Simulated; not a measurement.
# Al3Ni2: substituted relatives, part 2 of 3

What happens to the structure of Al3Ni2 under Ni → Cu; Ni → Pt? Each swap replaces an element on all its sites; cell and atoms are relaxed again.

DFT PBEsol, scalar-relativistic, plane waves, PAW. Earlier steps stand in the parts before.

**7. Coarse relaxation (Al3Pt2)**

Input file input.yaml:

```yaml
crystal:
  lattice:
    - [4.1072331961, 0.0, 0.0]
    - [-2.0536165981, 3.5569682871, 0.0]
    - [0.0, 0.0, 4.9858251647]
  atoms:
    - { symbol: Al, position: [0.0, 0.0, 0.0] }
    - { symbol: Al, position: [0.3333333333, 0.6666666667, 0.6477829055] }
    - { symbol: Al, position: [0.6666666667, 0.3333333333, 0.3522170945] }
    - { symbol: Pt, position: [0.3333333333, 0.6666666667, 0.1455709069] }
    - { symbol: Pt, position: [0.6666666667, 0.3333333333, 0.8544290931] }
basis:
  ecutwfc: 420
kpoints:
  mp_grid: { grid: [6, 6, 4] }
hamiltonian:
  xc: pbesol
scf:
  occupations: { method: gaussian, width: 0.1 }
output:
  forces: true
  stress: true
  eigenvalues: true
relax:
  adjacent_minimum: "off"
  f_tol: 0.05
  max_steps: 60
  cell: { stress_tol: 0.5 }
```

Command:

```console
dft run input.yaml --threads 1 --pin off --max-ram 2560MiB --backend cpu --events-out ev --progress --plain --runs-dir out
```

What it wrote:

```text
Warning: RAYON_NUM_THREADS=1 ignored (pool sized by the plan → 1); use --threads N
Engine: dft, x86_64-unknown-linux-gnu
Pseudopotentials: kind: paw
Pseudopotential: Al, paw, valence charge 3, recommended cutoff 420 eV (normal), Al.paw
Pseudopotential: Pt, paw, valence charge 18, recommended cutoff 420 eV (normal), Pt.paw
Functional definition: PBEsol
  exchange = pbesol_x
  correlation = pbesol_c
Crystal: 5 atoms, lattice volume = 72.839 Å³
Basis set: ecut = 420 eV, 1397 PW (Γ), exchange–correlation on 60×60×72 points (8 copies of the dense FFT grid, shifted against one another)
Bands: 28, of which v1, the nominal top of the filled ones, is band 23 counted from 1 (22 counted from 0)
Symmetry: 12 space group operations
Space group: P-3m1 (ITA 164), of the structure as read, at distance tolerance 4.2e-5 Å
k-points: 24 of 144
Non-local potential: Al, projectors of the file, l = 0: 2, l = 1: 2, l = 2: 1
Non-local potential: Pt, projectors of the file, l = 0: 3, l = 1: 2, l = 2: 2, l = 3: 1
PAW form: soft (Blöchl's): semilocal exchange-correlation on the pseudo side does not see the compensation charge
PAW frozen core: Al, regenerated for the run's functional, and the local potential with it (the file was generated under x = pbe(κ = 0.804, μ = 0.2195149727645171), c = pbe(β = 0.06672455060314922))
PAW frozen core: Pt, regenerated for the run's functional, and the local potential with it (the file was generated under x = pbe(κ = 0.804, μ = 0.2195149727645171), c = pbe(β = 0.06672455060314922))
PAW one-centre angular grid: Al, 110 points (default); XC on 64 Gauss nodes
PAW one-centre angular grid: Pt, 590 points (default); XC on 64 Gauss nodes
Initial density: superposition of atomic densities (neutral atoms: chi_scale 0, normalization atom), corrected by the library's trained network
Initial wavefunctions: pseudopotential atomic-orbital guess
Functional: x = pbesol(κ = 0.804, μ = 0.12345679012345678), c = pbesol(β = 0.046)
SCF iter   1: F=—  HF=-26345.700743 eV  |F-HF|=—  |Δ(HF+E_count)|=         —  Δρ=4.82e-3  dr2=9.22e-3  ethr=1.77e-3  ⟨swp⟩=6.6  Hψ=3093  notcnv=0
preconditioner: auto → Resta (q_TF=auto, 2.518 Å⁻¹)  ε∞=8.1  [insulator: Δε(μ)=0.126 eV  Ē_g=8.767 eV  σ=0.100 eV  W_gap=0.50  n_scr=20 (ndim 8)  ℏωp=23.4 eV  f_vac=0.002  D(μ)=1.30/eV (n_scr^D=8)  ε∞_Penn≈8.1]
SCF iter   2: F=—  HF=-26345.699626 eV  |F-HF|=—  |Δ(HF+E_count)|=   1.12e-3  Δρ=2.54e-3  dr2=2.09e-3  ethr=2.05e-5  ⟨swp⟩=2.0  Hψ=1081  notcnv=0
SCF iter   3: F=—  HF=-26345.699391 eV  |F-HF|=—  |Δ(HF+E_count)|=   2.35e-4  Δρ=6.46e-4  dr2=3.14e-4  ethr=4.64e-6  ⟨swp⟩=2.0  Hψ=1121  notcnv=0
SCF iter   4: F=—  HF=-26345.699356 eV  |F-HF|=—  |Δ(HF+E_count)|=   3.44e-5  Δρ=1.62e-4  dr2=2.58e-5  ethr=6.98e-7  ⟨swp⟩=2.5  Hψ=958  notcnv=0
SCF iter   5: F=—  HF=-26345.699344 eV  |F-HF|=—  |Δ(HF+E_count)|=   1.20e-5  Δρ=4.20e-5  dr2=2.46e-6  ethr=5.74e-8  ⟨swp⟩=2.2  Hψ=918  notcnv=0
SCF iter   6: F=-26345.699344 eV  HF=-26345.699344 eV  |F-HF|=4.80e-9  |Δ(HF+E_count)|=   1.18e-8  Δρ=8.04e-6  dr2=4.85e-8  ethr=2.22e-10  ⟨swp⟩=7.6  Hψ=3261  notcnv=0
SCF 1 converged in 6 iterations: F = -26345.699344 eV  dr2 = 4.85e-8
relax step   1: F+E_penalty+E_count = -26345.69934426 eV  Δ(F+E_penalty+E_count) = +0.000e0 eV  max|allowed force component| = 2.157e0 eV/Å  Δτ_max = 0.0000 Å  P = +19.275 GPa  Ω = 72.839 Å³  (6 SCF iters, dr2 threshold 1.00e-7 eV, accepted)
Crystal: 5 atoms, lattice volume = 81.053 Å³
Basis set: ecut = 420 eV, 1583 PW (Γ), exchange–correlation on 60×60×72 points (8 copies of the dense FFT grid, shifted against one another)
Initial density: handed on by an earlier stage of this run
Initial wavefunctions: those handed on with the density
iter 1 solved again at ethr=5.22e-4 eV; its pass at ethr=3.10e-3 eV (dr2=2.35e-1 eV) is discarded
SCF iter   1: F=—  HF=-26346.265441 eV  |F-HF|=—  |Δ(HF+E_count)|=         —  Δρ=1.70e-2  dr2=2.40e-1  ethr=5.22e-4  ⟨swp⟩=1.0  Hψ=3769  notcnv=0
preconditioner: auto → Resta (q_TF=auto, 2.473 Å⁻¹)  ε∞=8.8  [insulator: Δε(μ)=0.187 eV  Ē_g=7.948 eV  σ=0.100 eV  W_gap=0.61  n_scr=22 (ndim 8)  ℏωp=22.2 eV  f_vac=0.006  D(μ)=1.42/eV (n_scr^D=8)  ε∞_Penn≈8.8]
SCF iter   2: F=—  HF=-26346.210103 eV  |F-HF|=—  |Δ(HF+E_count)|=   5.53e-2  Δρ=7.43e-3  dr2=2.34e-2  ethr=5.22e-4  ⟨swp⟩=2.0  Hψ=1060  notcnv=0
SCF iter   3: F=—  HF=-26346.205179 eV  |F-HF|=—  |Δ(HF+E_count)|=   4.92e-3  Δρ=3.41e-3  dr2=6.10e-3  ethr=5.20e-5  ⟨swp⟩=1.0  Hψ=712  notcnv=0
SCF iter   4: F=—  HF=-26346.203642 eV  |F-HF|=—  |Δ(HF+E_count)|=   1.54e-3  Δρ=3.64e-4  dr2=2.57e-4  ethr=1.36e-5  ⟨swp⟩=2.6  Hψ=1074  notcnv=0
SCF iter   5: F=—  HF=-26346.203587 eV  |F-HF|=—  |Δ(HF+E_count)|=   5.54e-5  Δρ=1.00e-4  dr2=1.35e-5  ethr=5.71e-7  ⟨swp⟩=2.0  Hψ=983  notcnv=0
SCF iter   6: F=—  HF=-26346.203588 eV  |F-HF|=—  |Δ(HF+E_count)|=   1.31e-6  Δρ=3.48e-5  dr2=1.70e-6  ethr=3.00e-8  ⟨swp⟩=2.0  Hψ=983  notcnv=0
SCF iter   7: F=-26346.203588 eV  HF=-26346.203588 eV  |F-HF|=3.83e-9  |Δ(HF+E_count)|=   5.00e-8  Δρ=7.10e-6  dr2=4.75e-8  ethr=1.11e-9  ⟨swp⟩=6.1  Hψ=2892  notcnv=0
SCF 2 converged in 7 iterations: F = -26346.203588 eV  dr2 = 4.75e-8
relax step   2: F+E_penalty+E_count = -26346.20358790 eV  Δ(F+E_penalty+E_count) = -5.042e-1 eV  max|allowed force component| = 2.626e-1 eV/Å  Δτ_max = 0.0953 Å  P = -2.920 GPa  Ω = 81.053 Å³  energy of the carried Pulay correction = -3.283e-3 eV  (7 SCF iters, dr2 threshold 5.00e-7 eV, accepted)
Crystal: 5 atoms, lattice volume = 79.899 Å³
Basis set: ecut = 420 eV, 1559 PW (Γ), exchange–correlation on 60×60×72 points (8 copies of the dense FFT grid, shifted against one another)
iter 1 solved again at ethr=1.87e-5 eV; its pass at ethr=3.10e-3 eV (dr2=8.43e-3 eV) is discarded
SCF iter   1: F=—  HF=-26346.229484 eV  |F-HF|=—  |Δ(HF+E_count)|=         —  Δρ=2.52e-3  dr2=7.81e-3  ethr=1.87e-5  ⟨swp⟩=1.9  Hψ=3381  notcnv=0
preconditioner: auto → Resta (q_TF=auto, 2.479 Å⁻¹)  ε∞=8.9  [insulator: Δε(μ)=0.155 eV  Ē_g=7.963 eV  σ=0.100 eV  W_gap=0.67  n_scr=22 (ndim 8)  ℏωp=22.4 eV  f_vac=0.002  D(μ)=1.48/eV (n_scr^D=8)  ε∞_Penn≈8.9]
SCF iter   2: F=—  HF=-26346.227777 eV  |F-HF|=—  |Δ(HF+E_count)|=   1.71e-3  Δρ=9.66e-4  dr2=5.63e-4  ethr=1.74e-5  ⟨swp⟩=2.2  Hψ=923  notcnv=0
SCF iter   3: F=—  HF=-26346.227640 eV  |F-HF|=—  |Δ(HF+E_count)|=   1.37e-4  Δρ=4.19e-4  dr2=1.01e-4  ethr=1.25e-6  ⟨swp⟩=2.4  Hψ=1032  notcnv=0
SCF iter   4: F=—  HF=-26346.227618 eV  |F-HF|=—  |Δ(HF+E_count)|=   2.17e-5  Δρ=6.27e-5  dr2=4.58e-6  ethr=2.24e-7  ⟨swp⟩=2.0  Hψ=962  notcnv=0
SCF iter   5: F=-26346.227618 eV  HF=-26346.227618 eV  |F-HF|=3.75e-10  |Δ(HF+E_count)|=   3.70e-7  Δρ=1.43e-5  dr2=2.68e-7  ethr=1.11e-9  ⟨swp⟩=6.6  Hψ=2950  notcnv=0
SCF 3 converged in 5 iterations: F = -26346.227618 eV  dr2 = 2.68e-7
relax step   3: F+E_penalty+E_count = -26346.22761757 eV  Δ(F+E_penalty+E_count) = -2.403e-2 eV  max|allowed force component| = 1.506e-1 eV/Å  Δτ_max = 0.0161 Å  P = -0.849 GPa  Ω = 79.899 Å³  energy of the carried Pulay correction = -2.843e-3 eV  (5 SCF iters, dr2 threshold 5.00e-7 eV, accepted)
Crystal: 5 atoms, lattice volume = 79.284 Å³
Basis set: ecut = 420 eV, 1535 PW (Γ), exchange–correlation on 60×60×72 points (8 copies of the dense FFT grid, shifted against one another)
iter 1 solved again at ethr=8.73e-6 eV; its pass at ethr=3.10e-3 eV (dr2=3.93e-3 eV) is discarded
SCF iter   1: F=—  HF=-26346.234002 eV  |F-HF|=—  |Δ(HF+E_count)|=         —  Δρ=1.76e-3  dr2=3.61e-3  ethr=8.73e-6  ⟨swp⟩=1.1  Hψ=3395  notcnv=0
preconditioner: auto → Kerker (q_TF=auto, 2.483 Å⁻¹)  [metal: Δε(μ)=0.094 eV  Ē_g=8.013 eV  σ=0.100 eV  W_gap=0.45  n_scr=22 (ndim 8)  ℏωp=22.5 eV  f_vac=0.002  D(μ)=1.57/eV (n_scr^D=8)]
SCF iter   2: F=—  HF=-26346.233380 eV  |F-HF|=—  |Δ(HF+E_count)|=   6.22e-4  Δρ=8.32e-4  dr2=6.62e-4  ethr=8.03e-6  ⟨swp⟩=2.0  Hψ=930  notcnv=0
SCF iter   3: F=—  HF=-26346.233266 eV  |F-HF|=—  |Δ(HF+E_count)|=   1.14e-4  Δρ=2.92e-4  dr2=1.20e-4  ethr=1.47e-6  ⟨swp⟩=1.1  Hψ=675  notcnv=0
SCF iter   4: F=—  HF=-26346.233231 eV  |F-HF|=—  |Δ(HF+E_count)|=   3.48e-5  Δρ=5.72e-5  dr2=3.89e-6  ethr=2.67e-7  ⟨swp⟩=2.2  Hψ=952  notcnv=0
SCF iter   5: F=-26346.233230 eV  HF=-26346.233230 eV  |F-HF|=1.44e-7  |Δ(HF+E_count)|=   9.80e-7  Δρ=1.18e-5  dr2=2.12e-7  ethr=1.11e-9  ⟨swp⟩=6.9  Hψ=3074  notcnv=0
SCF 4 converged in 5 iterations: F = -26346.233230 eV  dr2 = 2.12e-7
relax step   4: F+E_penalty+E_count = -26346.23322998 eV  Δ(F+E_penalty+E_count) = -5.612e-3 eV  max|allowed force component| = 3.401e-2 eV/Å  Δτ_max = 0.0098 Å  P = +0.281 GPa  Ω = 79.284 Å³  energy of the carried Pulay correction = -2.606e-3 eV  (5 SCF iters, dr2 threshold 5.00e-7 eV, accepted)
Crystal: 5 atoms, lattice volume = 79.381 Å³
iter 1 solved again at ethr=2.40e-7 eV; its pass at ethr=3.10e-3 eV (dr2=1.08e-4 eV) is discarded
SCF iter   1: F=—  HF=-26346.233680 eV  |F-HF|=—  |Δ(HF+E_count)|=         —  Δρ=3.97e-4  dr2=1.08e-4  ethr=2.40e-7  ⟨swp⟩=2.6  Hψ=3309  notcnv=0
preconditioner: auto → Kerker (q_TF=auto, 2.482 Å⁻¹)  [metal: Δε(μ)=0.077 eV  Ē_g=8.014 eV  σ=0.100 eV  W_gap=0.36  n_scr=22 (ndim 8)  ℏωp=22.4 eV  f_vac=0.002  D(μ)=1.55/eV (n_scr^D=8)]
SCF iter   2: F=—  HF=-26346.233643 eV  |F-HF|=—  |Δ(HF+E_count)|=   3.71e-5  Δρ=2.20e-4  dr2=3.28e-5  ethr=2.39e-7  ⟨swp⟩=2.1  Hψ=988  notcnv=0
SCF iter   3: F=—  HF=-26346.233633 eV  |F-HF|=—  |Δ(HF+E_count)|=   1.05e-5  Δρ=3.24e-5  dr2=1.03e-6  ethr=7.29e-8  ⟨swp⟩=2.0  Hψ=1006  notcnv=0
SCF iter   4: F=-26346.233633 eV  HF=-26346.233633 eV  |F-HF|=9.83e-8  |Δ(HF+E_count)|=   1.73e-7  Δρ=1.21e-5  dr2=2.00e-7  ethr=1.11e-9  ⟨swp⟩=5.0  Hψ=2751  notcnv=0
SCF 5 converged in 4 iterations: F = -26346.233633 eV  dr2 = 2.00e-7
relax step   5: F+E_penalty+E_count = -26346.23363265 eV  Δ(F+E_penalty+E_count) = -4.027e-4 eV  max|allowed force component| = 6.751e-3 eV/Å  Δτ_max = 0.0045 Å  P = +0.027 GPa  Ω = 79.381 Å³  energy of the carried Pulay correction = -2.644e-3 eV  (4 SCF iters, dr2 threshold 5.00e-7 eV, accepted)
Initial wavefunctions: pseudopotential atomic-orbital guess (no wavefunctions were taken with the density)
iter 1 solved again at ethr=1.06e-7 eV; its pass at ethr=3.10e-3 eV (dr2=4.76e-5 eV) is discarded
SCF iter   1: F=—  HF=-26346.237056 eV  |F-HF|=—  |Δ(HF+E_count)|=         —  Δρ=1.61e-4  dr2=2.20e-6  ethr=1.06e-7  ⟨swp⟩=3.5  Hψ=4848  notcnv=0
preconditioner: auto → Kerker (q_TF=auto, 2.482 Å⁻¹)  [metal: Δε(μ)=0.077 eV  Ē_g=8.013 eV  σ=0.100 eV  W_gap=0.36  n_scr=22 (ndim 8)  ℏωp=22.4 eV  f_vac=0.002  D(μ)=1.55/eV (n_scr^D=8)]
SCF iter   2: F=—  HF=-26346.237053 eV  |F-HF|=—  |Δ(HF+E_count)|=   3.58e-6  Δρ=8.25e-5  dr2=5.25e-7  ethr=4.88e-9  ⟨swp⟩=2.5  Hψ=1194  notcnv=0
SCF iter   3: F=—  HF=-26346.237055 eV  |F-HF|=—  |Δ(HF+E_count)|=   2.52e-6  Δρ=9.11e-6  dr2=3.09e-8  ethr=1.17e-9  ⟨swp⟩=2.9  Hψ=1075  notcnv=0
SCF iter   4: F=—  HF=-26346.237055 eV  |F-HF|=—  |Δ(HF+E_count)|=   2.42e-8  Δρ=2.18e-6  dr2=6.55e-9  ethr=1.11e-11  ⟨swp⟩=5.8  Hψ=2648  notcnv=0
SCF iter   5: F=-26346.237055 eV  HF=-26346.237055 eV  |F-HF|=1.02e-10  |Δ(HF+E_count)|=  2.98e-10  Δρ=6.27e-7  dr2=4.96e-10  ethr=1.11e-11  ⟨swp⟩=4.0  Hψ=2183  notcnv=0
SCF 6 converged in 5 iterations: F = -26346.237055 eV  dr2 = 4.96e-10
relax step   6: F+E_penalty+E_count = -26346.23705524 eV  Δ(F+E_penalty+E_count) = -3.423e-3 eV  max|allowed force component| = 7.005e-3 eV/Å  Δτ_max = 0.0000 Å  P = +0.070 GPa  Ω = 79.381 Å³  stress off target by 1.37e-1 GPa  SCF on the basis re-selected at this cell (its energy is not comparable with the rows above)  (5 SCF iters)
basis re-selected at this cell: Δ(F+E_penalty+E_count) = -3.423e-3 eV, ΔP = +0.044 GPa vs the last step (what re-selecting the basis moved, of the pressure what is left beyond the Pulay correction that the steps carried, after the strain that the cell walked since its last selection, with what the two solves' SCF thresholds leave and, on support functions, any second-order correction that the steps lacked; it is no measure of the basis error at this ecutwfc). This SCF's stress stands 1.37e-1 GPa from its target on what of the cell is left free (relax.cell.stress_tol is 5.00e-1 GPa) and its largest allowed force component is 7.01e-3 eV/Å (relax.f_tol is 5.00e-2 eV/Å): within both
SCF converged after 5 iterations
Free energy (F): -26346.237055 eV
Harris-Foulkes:  -26346.237055 eV  (|F-HF|=1.02e-10)
Internal energy: -26346.229293 eV  (E = F + TS)
E sigma→0 (E₀):  -26346.233174 eV
Entropy (-TS):   -0.007763 eV (-1.553 meV/atom)
Fermi energy:    13.933118 eV
--- Per-component energies (eV) ---
  E_band       = -551.159277
  E_kinetic    = 1353.572822
  E_local      = -5258.332045  (includes V_loc(G=0)·N_el)
  E_nonlocal   = 431.685359
  E_hartree    = 2107.647965
  E_xc         = -643.997741
  E_vxc        = -699.111792  (∫ρ·V_xc dr)
  E_paw        = -19996.939935  (= ΣΔE_a)
  E_vpaw       = -594.270977  (= ΣTr[D̂ρ^β])
  E_aug_tail   = 0.000369  (compensation charges beyond the density's cutoff)
  E_ewald      = -4340.497466
  E_core_change = 0.631379  (= ΣΔE_core)
  E_smearing   = -0.007763  (= −TS)
  E_closure    = 0.000000  (closes the sum)
  Σ components = -26346.237055   (vs F -26346.237055, Δ=0.00e0)
--- Forces (eV/Å), atoms counted from 1 ---
  atom   1  Al     0.00000000     0.00000000     0.00000000
  atom   2  Al     0.00000000    -0.00000000     0.00633632
  atom   3  Al    -0.00000000     0.00000000    -0.00633632
  atom   4  Pt     0.00000000     0.00000000     0.00700526
  atom   5  Pt     0.00000000    -0.00000000    -0.00700526
  max |Σ_I F_I| component: 9.25e-18 eV/Å
--- Stress (GPa, compression-positive) ---
        0.036672       0.000000      -0.000000
       -0.000000       0.036672      -0.000000
       -0.000000      -0.000000       0.137156
  P = ⅓ Tr σ = 0.0702 GPa (0.702 kbar)
--- Band table (eV; the first three rows and the last of 24) ---
  k-point 0: bands = ["-85.3868", "-85.3806", "-39.6343", "-39.5996", "-39.5996", "-39.5843", "-39.5487", "-39.5487", "2.6696", "6.6337", "7.8814", "7.8814", "7.9068", "8.5198", "8.5198", "9.7455", "9.7455", "10.9317", "10.9317", "11.0234", "11.6193", "15.1746", "15.1746", "16.7876", "17.7647", "17.7647", "17.8907", "19.2643"]
  k-point 1: bands = ["-85.3868", "-85.3806", "-39.6340", "-39.5996", "-39.5996", "-39.5850", "-39.5488", "-39.5488", "3.0098", "5.9768", "7.7355", "7.7885", "7.7885", "8.4643", "8.4643", "9.9781", "9.9781", "10.2467", "10.9233", "10.9233", "13.9340", "15.4830", "15.4830", "16.3780", "17.4821", "17.4821", "17.5980", "18.8918"]
  k-point 2: bands = ["-85.3868", "-85.3806", "-39.6336", "-39.5995", "-39.5995", "-39.5857", "-39.5489", "-39.5489", "3.5905", "5.0211", "7.7130", "7.7130", "7.7600", "8.3973", "8.3973", "10.0696", "10.3220", "10.3220", "10.7841", "10.7841", "15.8606", "16.2083", "16.2083", "16.7246", "16.7246", "16.7625", "16.8769", "18.6107"]
  k-point 23: bands = ["-85.3837", "-85.3837", "-39.6300", "-39.6300", "-39.6092", "-39.5548", "-39.5548", "-39.5416", "6.6740", "6.9424", "6.9424", "7.3665", "7.3665", "8.3783", "9.0239", "9.1336", "9.1336", "10.0091", "10.7999", "10.7999", "11.3241", "11.3241", "11.3537", "14.0671", "18.7237", "19.8774", "19.8774", "21.0550"]
--- Relaxed structure (5 steps of the walk, 5 accepted, 1 SCFs on fresh bases) ---
  F+E_penalty+E_count = -26346.23705524 eV   max|allowed force component| = 7.005e-3 eV/Å   (the final SCF, on the basis selected at the relaxed cell)
  cell:  # Å, volume = 79.3812 Å³
    - [4.211449752158021, 2.959990600844581e-11, 1.0480641853928464e-32]
    - [-2.105724876104645, 3.6472224721157245, 6.788778232878399e-33]
    - [1.27225909516357e-32, 1.6861265116625625e-32, 5.16801713549457]
  atoms:
    - { symbol: Al, position: [2.368925168910709e-34, 7.3637561905558605e-34, -2.635549485807631e-82] }
    - { symbol: Al, position: [0.33333333333333337, 0.6666666666666665, 0.6466138299687958] }
    - { symbol: Al, position: [0.6666666666666667, 0.3333333333333333, 0.35338617003120404] }
    - { symbol: Pt, position: [0.33333333333333337, 0.6666666666666665, 0.16432987871271754] }
    - { symbol: Pt, position: [0.6666666666666667, 0.3333333333333333, 0.8356701212872822] }
```

Wall time 12 s (1 thread of AMD EPYC 7R43 (Zen 3), shared host); peak memory 0.42 GiB.

Step by step:

```
step  energy from step 1 (eV/cell)  largest force component (eV/Å)  pressure (GPa)  volume (Å³)
   1                        0.0000                          2.1571           19.27        72.84
   2                       -0.5042                          0.2626           -2.92        81.05
   3                       -0.5283                          0.1506           -0.85        79.90
   4                       -0.5339                          0.0340            0.28        79.28
   5                       -0.5343                          0.0068            0.03        79.38
   6                       -0.5377                          0.0070            0.07        79.38
```

Step 1 is the start. Step 6 repeats the geometry before it on a plane-wave basis chosen anew for that cell, so its energy need not be comparable with the rows above.

|  | before | after | change |
| --- | --- | --- | --- |
| a (Å) | 4.107 | 4.211 | +2.5 % |
| b (Å) | 4.107 | 4.211 | +2.5 % |
| c (Å) | 4.986 | 5.168 | +3.7 % |
| volume (Å³/atom) | 14.57 | 15.88 | +9.0 % |
| shortest distance (Å) | 2.480 | 2.492 | +0.5 % |
| space group (0.01 Å) | P-3m1 | P-3m1 | same |

Forces and stress were held to the start's 12 operations: a distortion of lower symmetry was not tested.

[end of part 2 of 3]
